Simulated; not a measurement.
# RuF (quartet): B3LYP, wB97M-V, B2PLYP over vertical spin and charge gaps, def2-QZVPP

How well do these functionals follow the top wave-function level for RuF (quartet) over vertical spin and charge gaps?

Program: an electronic-structure code, Gaussian basis. Level of theory: def2-QZVPP, all electrons in the functionals, frozen cores in the correlation of double hybrids and RPA. These are calculated values, not measurements.

To be run: B3LYP, wB97M-V, B2PLYP, at charge 0, quartet; charge 0, doublet; charge 0, sextet; charge 1, triplet; charge 1, quintet.

## (1) The geometry

The geometry is a PBE0/def2-TZVP stationary point (not a proven minimum). No spin-orbit coupling is included. Elements past krypton take def2 core potentials.

2 atoms, charge 0, spin multiplicity 4.

Atoms are counted from 1 here; the program's logs count them from 0.

Bond lengths: Ru1–F2 1.896 Å.

No dispersion term is added; wB97M-V holds VV10 nonlocal correlation. B3LYP takes the VWN-RPA correlation.

The geometry shown and the zero of energy belong to the point charge 0, quartet. The yardstick, UCCSD(T), and other wave-function levels (R restricted, U unrestricted, valence and pair active spaces) come from earlier runs.

## (2) B3LYP, charge 0, quartet

Contents of in.yaml:

```yaml
crystal:
  periodic: [false, false, false]
  atoms:
    - {symbol: Ru, position_ang: [0.000000, 0.000000, 0.000000]}
    - {symbol: F, position_ang: [0.000000, 0.000000, 1.895800]}
basis:
  gaussian: {orbitals: "def2-QZVPP.json"}
magnetization: {spin_polarized: true, initial_magnetization: 3}
hamiltonian: {xc: {name: B3LYP}}
```

Started as:

```bash
> dft run in.yaml --threads 2 --pin off --events-out ev --progress --plain --max-ram 24576MiB --backend cuda --devices 0, --max-vram 18GiB
```

The log of the run:

```text
Functional definition: B3LYP
  name "B3LYP"
  cite "Stephens, Devlin, Chabalowski & Frisch, J. Phys. Chem. 98, 11623 (1994) doi:10.1021/j100096a001"
  cite "Becke, Phys. Rev. A 38, 3098 (1988) doi:10.1103/PhysRevA.38.3098"
  cite "Lee, Yang & Parr, Phys. Rev. B 37, 785 (1988) doi:10.1103/PhysRevB.37.785"
  cite "Vosko, Wilk & Nusair, Can. J. Phys. 58, 1200 (1980) doi:10.1139/p80-159"
  parameter a0 = 0.2
  parameter ax = 0.72
  parameter ac = 0.81
  exchange = (1 - a0 - ax)*slater_x + ax*b88_x + a0*exact_x
  correlation = (1 - ac)*vwn_rpa_c + ac*lyp_c
645 factors; their error is unknown
mean field evaluation 1: about -5296.1850 eV, gradient 3.2e1 eV
mean field evaluation 2: about -5280.9482 eV, gradient 7.0e1 eV
mean field evaluation 4: about -5299.4466 eV, gradient 8.8e0 eV
mean field evaluation 8: about -5299.6787 eV, gradient 1.2e-1 eV
mean field evaluation 16: about -5299.7026 eV, gradient 2.5e-3 eV
mean field evaluation 32: about -5300.0392 eV, gradient 2.5e-1 eV
mean field evaluation 64: about -5299.9575 eV, gradient 2.4e-4 eV
mean field evaluation 96: about -5299.9401 eV, gradient 1.5e0 eV
mean field -5300.04006000 eV, -194.7728797087 hartree, gradient 1.6e-6 eV, S^2 3.755337; 8 other end points of the search recorded, 0 dependent functions left out
reference -5300.04025424 eV, -194.7728868471 hartree; 14, 11 occupied and 131, 134 virtual orbitals, 645 factors
Total energy: -5300.04025424 eV, -194.7728868471 hartree
```

It took 12 s on 1 × H100 (card shared with other runs) with 2 threads of AMD EPYC 7R13, shared host; peak host memory 0.81 GiB.

From the report: ⟨S²⟩ of the determinant 3.755 (pure quartet: 3.75).

## (3) B3LYP, charge 0, doublet

in.yaml: that of step 2 with these lines changed.

```diff
@@ -7,3 +7,3 @@
   gaussian: {orbitals: "def2-QZVPP.json"}
-magnetization: {spin_polarized: true, initial_magnetization: 3}
+magnetization: {spin_polarized: true, initial_magnetization: 1}
 hamiltonian: {xc: {name: B3LYP}}
```

The command is unchanged.

The log of the run (excerpt; [...] marks lines left out):

```text
Functional definition: B3LYP
  name "B3LYP"
  cite "Stephens, Devlin, Chabalowski & Frisch, J. Phys. Chem. 98, 11623 (1994) doi:10.1021/j100096a001"
  cite "Becke, Phys. Rev. A 38, 3098 (1988) doi:10.1103/PhysRevA.38.3098"
  cite "Lee, Yang & Parr, Phys. Rev. B 37, 785 (1988) doi:10.1103/PhysRevB.37.785"
  cite "Vosko, Wilk & Nusair, Can. J. Phys. 58, 1200 (1980) doi:10.1139/p80-159"
[...]
645 factors; their error is unknown
[...]
mean field -5299.46773185 eV, -194.7518470372 hartree, gradient 5.3e-6 eV, S^2 1.742973; 18 other end points of the search recorded, 0 dependent functions left out
reference -5299.46792432 eV, -194.7518541105 hartree; 13, 12 occupied and 132, 133 virtual orbitals, 645 factors
Total energy: -5299.46792432 eV, -194.7518541105 hartree
```

Run time: 17 s. Hardware: 1 × H100 (card shared with other runs) with 2 threads of AMD EPYC 7R13, shared host; peak host memory 0.82 GiB.

From the report: ⟨S²⟩ of the determinant 1.743 (pure doublet: 0.75). The determinant is far from a pure spin state, so its energy mixes those of several spin states (harmless only where they are near-degenerate, as at dissociation).

From charge 0, quartet: +55.2 kJ/mol.

## (4) B3LYP, charge 0, sextet

in.yaml: that of step 3 with these lines changed.

```diff
@@ -7,3 +7,3 @@
   gaussian: {orbitals: "def2-QZVPP.json"}
-magnetization: {spin_polarized: true, initial_magnetization: 1}
+magnetization: {spin_polarized: true, initial_magnetization: 5}
 hamiltonian: {xc: {name: B3LYP}}
```

Same command.

The log of the run (excerpt; [...] marks lines left out):

```text
Functional definition: B3LYP
  name "B3LYP"
  cite "Stephens, Devlin, Chabalowski & Frisch, J. Phys. Chem. 98, 11623 (1994) doi:10.1021/j100096a001"
  cite "Becke, Phys. Rev. A 38, 3098 (1988) doi:10.1103/PhysRevA.38.3098"
  cite "Lee, Yang & Parr, Phys. Rev. B 37, 785 (1988) doi:10.1103/PhysRevB.37.785"
  cite "Vosko, Wilk & Nusair, Can. J. Phys. 58, 1200 (1980) doi:10.1139/p80-159"
[...]
645 factors; their error is unknown
[...]
mean field -5299.61853095 eV, -194.7573888021 hartree, gradient 4.2e-5 eV, S^2 8.753282; 2 other end points of the search recorded, 0 dependent functions left out
reference -5299.61873288 eV, -194.7573962229 hartree; 15, 10 occupied and 130, 135 virtual orbitals, 645 factors
Total energy: -5299.61873288 eV, -194.7573962229 hartree
```

Wall time 7 s (1 × H100 (card shared with other runs) with 2 threads of AMD EPYC 7R13, shared host); peak host memory 0.81 GiB.

From the report: ⟨S²⟩ of the determinant 8.753 (pure sextet: 8.75).

From charge 0, quartet: +40.7 kJ/mol.

## (5) B3LYP, charge 1, triplet

in.yaml: that of step 4 with these lines changed.

```diff
@@ -7,3 +7,4 @@
   gaussian: {orbitals: "def2-QZVPP.json"}
-magnetization: {spin_polarized: true, initial_magnetization: 5}
+total_charge: 1
+magnetization: {spin_polarized: true, initial_magnetization: 2}
 hamiltonian: {xc: {name: B3LYP}}
```

Same command.

The log of the run (excerpt; [...] marks lines left out):

```text
Functional definition: B3LYP
  name "B3LYP"
  cite "Stephens, Devlin, Chabalowski & Frisch, J. Phys. Chem. 98, 11623 (1994) doi:10.1021/j100096a001"
  cite "Becke, Phys. Rev. A 38, 3098 (1988) doi:10.1103/PhysRevA.38.3098"
  cite "Lee, Yang & Parr, Phys. Rev. B 37, 785 (1988) doi:10.1103/PhysRevB.37.785"
  cite "Vosko, Wilk & Nusair, Can. J. Phys. 58, 1200 (1980) doi:10.1139/p80-159"
[...]
645 factors; their error is unknown
[...]
mean field -5290.91508610 eV, -194.4375431033 hartree, gradient 3.1e-6 eV, S^2 2.793962; 23 other end points of the search recorded, 0 dependent functions left out
reference -5290.91526331 eV, -194.4375496154 hartree; 13, 11 occupied and 132, 134 virtual orbitals, 645 factors
Total energy: -5290.91526331 eV, -194.4375496154 hartree
```

Run time: 36 s. Hardware: 1 × H100 (card shared with other runs) with 2 threads of AMD EPYC 7R13, shared host; peak host memory 0.82 GiB.

From the report: ⟨S²⟩ of the determinant 2.794 (pure triplet: 2.00). The determinant is far from a pure spin state, so its energy mixes those of several spin states (harmless only where they are near-degenerate, as at dissociation).

From charge 0, quartet: +880.4 kJ/mol.

## (6) B3LYP, charge 1, quintet

in.yaml: that of step 5 with these lines changed.

```diff
@@ -8,3 +8,3 @@
 total_charge: 1
-magnetization: {spin_polarized: true, initial_magnetization: 2}
+magnetization: {spin_polarized: true, initial_magnetization: 4}
 hamiltonian: {xc: {name: B3LYP}}
```

Same command.

The log of the run (excerpt; [...] marks lines left out):

```text
Functional definition: B3LYP
  name "B3LYP"
  cite "Stephens, Devlin, Chabalowski & Frisch, J. Phys. Chem. 98, 11623 (1994) doi:10.1021/j100096a001"
  cite "Becke, Phys. Rev. A 38, 3098 (1988) doi:10.1103/PhysRevA.38.3098"
  cite "Lee, Yang & Parr, Phys. Rev. B 37, 785 (1988) doi:10.1103/PhysRevB.37.785"
  cite "Vosko, Wilk & Nusair, Can. J. Phys. 58, 1200 (1980) doi:10.1139/p80-159"
[...]
645 factors; their error is unknown
[...]
mean field -5291.71947383 eV, -194.4671038068 hartree, gradient 1.5e-5 eV, S^2 6.004351; 4 other end points of the search recorded, 0 dependent functions left out
reference -5291.71965410 eV, -194.4671104319 hartree; 14, 10 occupied and 131, 135 virtual orbitals, 645 factors
Total energy: -5291.71965410 eV, -194.4671104319 hartree
```

It took 11 s on 1 × H100 (card shared with other runs) with 2 threads of AMD EPYC 7R13, shared host; peak host memory 0.82 GiB.

From the report: ⟨S²⟩ of the determinant 6.004 (pure quintet: 6.00).

From charge 0, quartet: +802.8 kJ/mol.

## (7) wB97M-V, charge 0, quartet

Contents of in.yaml:

```yaml
crystal:
  periodic: [false, false, false]
  atoms:
    - {symbol: Ru, position_ang: [0.000000, 0.000000, 0.000000]}
    - {symbol: F, position_ang: [0.000000, 0.000000, 1.895800]}
basis:
  gaussian: {orbitals: "def2-QZVPP.json"}
magnetization: {spin_polarized: true, initial_magnetization: 3}
hamiltonian: {xc: {name: wB97M-V}}
output: {orbitals: {seedname: orbitals}}
```

Launched as before.

The log of the run (excerpt; [...] marks lines left out):

```text
Functional definition: wB97M-V
  name "wB97M-V"
  cite "Mardirossian & Head-Gordon, J. Chem. Phys. 144, 214110 (2016) doi:10.1063/1.4952647"
  cite "Becke, J. Chem. Phys. 107, 8554 (1997) doi:10.1063/1.475007"
  cite "Vydrov & Van Voorhis, J. Chem. Phys. 133, 244103 (2010) doi:10.1063/1.3521275"
  # Of w^i u^j: cxij and so on, Table III.
[...]
  gx(w, u) = 1 - cx + cx01*u + cx10*w
  gss(w, u) = css00 + css04*u^4 + css10*w + css20*w^2 + css43*w^4*u^3
  gos(w, u) = cos00 + cos10*w + (cos20 + cos21*u)*w^2 + (cos60 + cos61*u)*w^6
[...]
      + integral(e_c_pw_mod_opposite_spin*gos(b97_w_opposite, b97_u_opposite)) + vv10(b, c)
581 factors; their error is unknown
130 factors; integrals over basis functions are off by at most 5.8e-5 eV
[...]
mean field -5296.04545247 eV, -194.6260805898 hartree, gradient 7.9e-6 eV, S^2 3.756388; 9 other end points of the search recorded, 0 dependent functions left out
reference -5296.04550259 eV, -194.6260824318 hartree; 14, 11 occupied and 131, 134 virtual orbitals, 581 factors
Total energy: -5296.04550259 eV, -194.6260824318 hartree
```

Wall time 18 s (1 × H100 (card shared with other runs) with 2 threads of AMD EPYC 7R13, shared host); peak host memory 0.92 GiB.

From the report: ⟨S²⟩ of the determinant 3.756 (pure quartet: 3.75).

## (8) wB97M-V, charge 0, doublet

in.yaml: that of step 7 with these lines changed.

```diff
@@ -7,3 +7,3 @@
   gaussian: {orbitals: "def2-QZVPP.json"}
-magnetization: {spin_polarized: true, initial_magnetization: 3}
+magnetization: {spin_polarized: true, initial_magnetization: 1}
 hamiltonian: {xc: {name: wB97M-V}}
```

Launched as before.

The log of the run (excerpt; [...] marks lines left out):

```text
Functional definition: wB97M-V
  name "wB97M-V"
  cite "Mardirossian & Head-Gordon, J. Chem. Phys. 144, 214110 (2016) doi:10.1063/1.4952647"
  cite "Becke, J. Chem. Phys. 107, 8554 (1997) doi:10.1063/1.475007"
  cite "Vydrov & Van Voorhis, J. Chem. Phys. 133, 244103 (2010) doi:10.1063/1.3521275"
  # Of w^i u^j: cxij and so on, Table III.
[...]
  gx(w, u) = 1 - cx + cx01*u + cx10*w
  gss(w, u) = css00 + css04*u^4 + css10*w + css20*w^2 + css43*w^4*u^3
  gos(w, u) = cos00 + cos10*w + (cos20 + cos21*u)*w^2 + (cos60 + cos61*u)*w^6
[...]
      + integral(e_c_pw_mod_opposite_spin*gos(b97_w_opposite, b97_u_opposite)) + vv10(b, c)
581 factors; their error is unknown
130 factors; integrals over basis functions are off by at most 5.8e-5 eV
[...]
mean field -5295.37984883 eV, -194.6016201072 hartree, gradient 7.8e-6 eV, S^2 1.703922; 18 other end points of the search recorded, 0 dependent functions left out
reference -5295.37989922 eV, -194.6016219588 hartree; 13, 12 occupied and 132, 133 virtual orbitals, 581 factors
Total energy: -5295.37989922 eV, -194.6016219588 hartree
```

Run time: 26 s. Hardware: 1 × H100 (card shared with other runs) with 2 threads of AMD EPYC 7R13, shared host; peak host memory 0.92 GiB.

From the report: ⟨S²⟩ of the determinant 1.704 (pure doublet: 0.75). The determinant is far from a pure spin state, so its energy mixes those of several spin states (harmless only where they are near-degenerate, as at dissociation).

From charge 0, quartet: +64.2 kJ/mol.

## (9) wB97M-V, charge 0, sextet

in.yaml: that of step 8 with these lines changed.

```diff
@@ -7,3 +7,3 @@
   gaussian: {orbitals: "def2-QZVPP.json"}
-magnetization: {spin_polarized: true, initial_magnetization: 1}
+magnetization: {spin_polarized: true, initial_magnetization: 5}
 hamiltonian: {xc: {name: wB97M-V}}
```

Same command.

The log of the run (excerpt; [...] marks lines left out):

```text
Functional definition: wB97M-V
  name "wB97M-V"
  cite "Mardirossian & Head-Gordon, J. Chem. Phys. 144, 214110 (2016) doi:10.1063/1.4952647"
  cite "Becke, J. Chem. Phys. 107, 8554 (1997) doi:10.1063/1.475007"
  cite "Vydrov & Van Voorhis, J. Chem. Phys. 133, 244103 (2010) doi:10.1063/1.3521275"
  # Of w^i u^j: cxij and so on, Table III.
[...]
  gx(w, u) = 1 - cx + cx01*u + cx10*w
  gss(w, u) = css00 + css04*u^4 + css10*w + css20*w^2 + css43*w^4*u^3
  gos(w, u) = cos00 + cos10*w + (cos20 + cos21*u)*w^2 + (cos60 + cos61*u)*w^6
[...]
      + integral(e_c_pw_mod_opposite_spin*gos(b97_w_opposite, b97_u_opposite)) + vv10(b, c)
581 factors; their error is unknown
130 factors; integrals over basis functions are off by at most 5.8e-5 eV
[...]
mean field -5295.60952400 eV, -194.6100605139 hartree, gradient 3.1e-5 eV, S^2 8.753836; 2 other end points of the search recorded, 0 dependent functions left out
reference -5295.60957297 eV, -194.6100623135 hartree; 15, 10 occupied and 130, 135 virtual orbitals, 581 factors
Total energy: -5295.60957297 eV, -194.6100623135 hartree
```

Run time: 19 s. Hardware: 1 × H100 (card shared with other runs) with 2 threads of AMD EPYC 7R13, shared host; peak host memory 0.91 GiB.

From the report: ⟨S²⟩ of the determinant 8.754 (pure sextet: 8.75).

From charge 0, quartet: +42.1 kJ/mol.

[end of part 1 of 2]
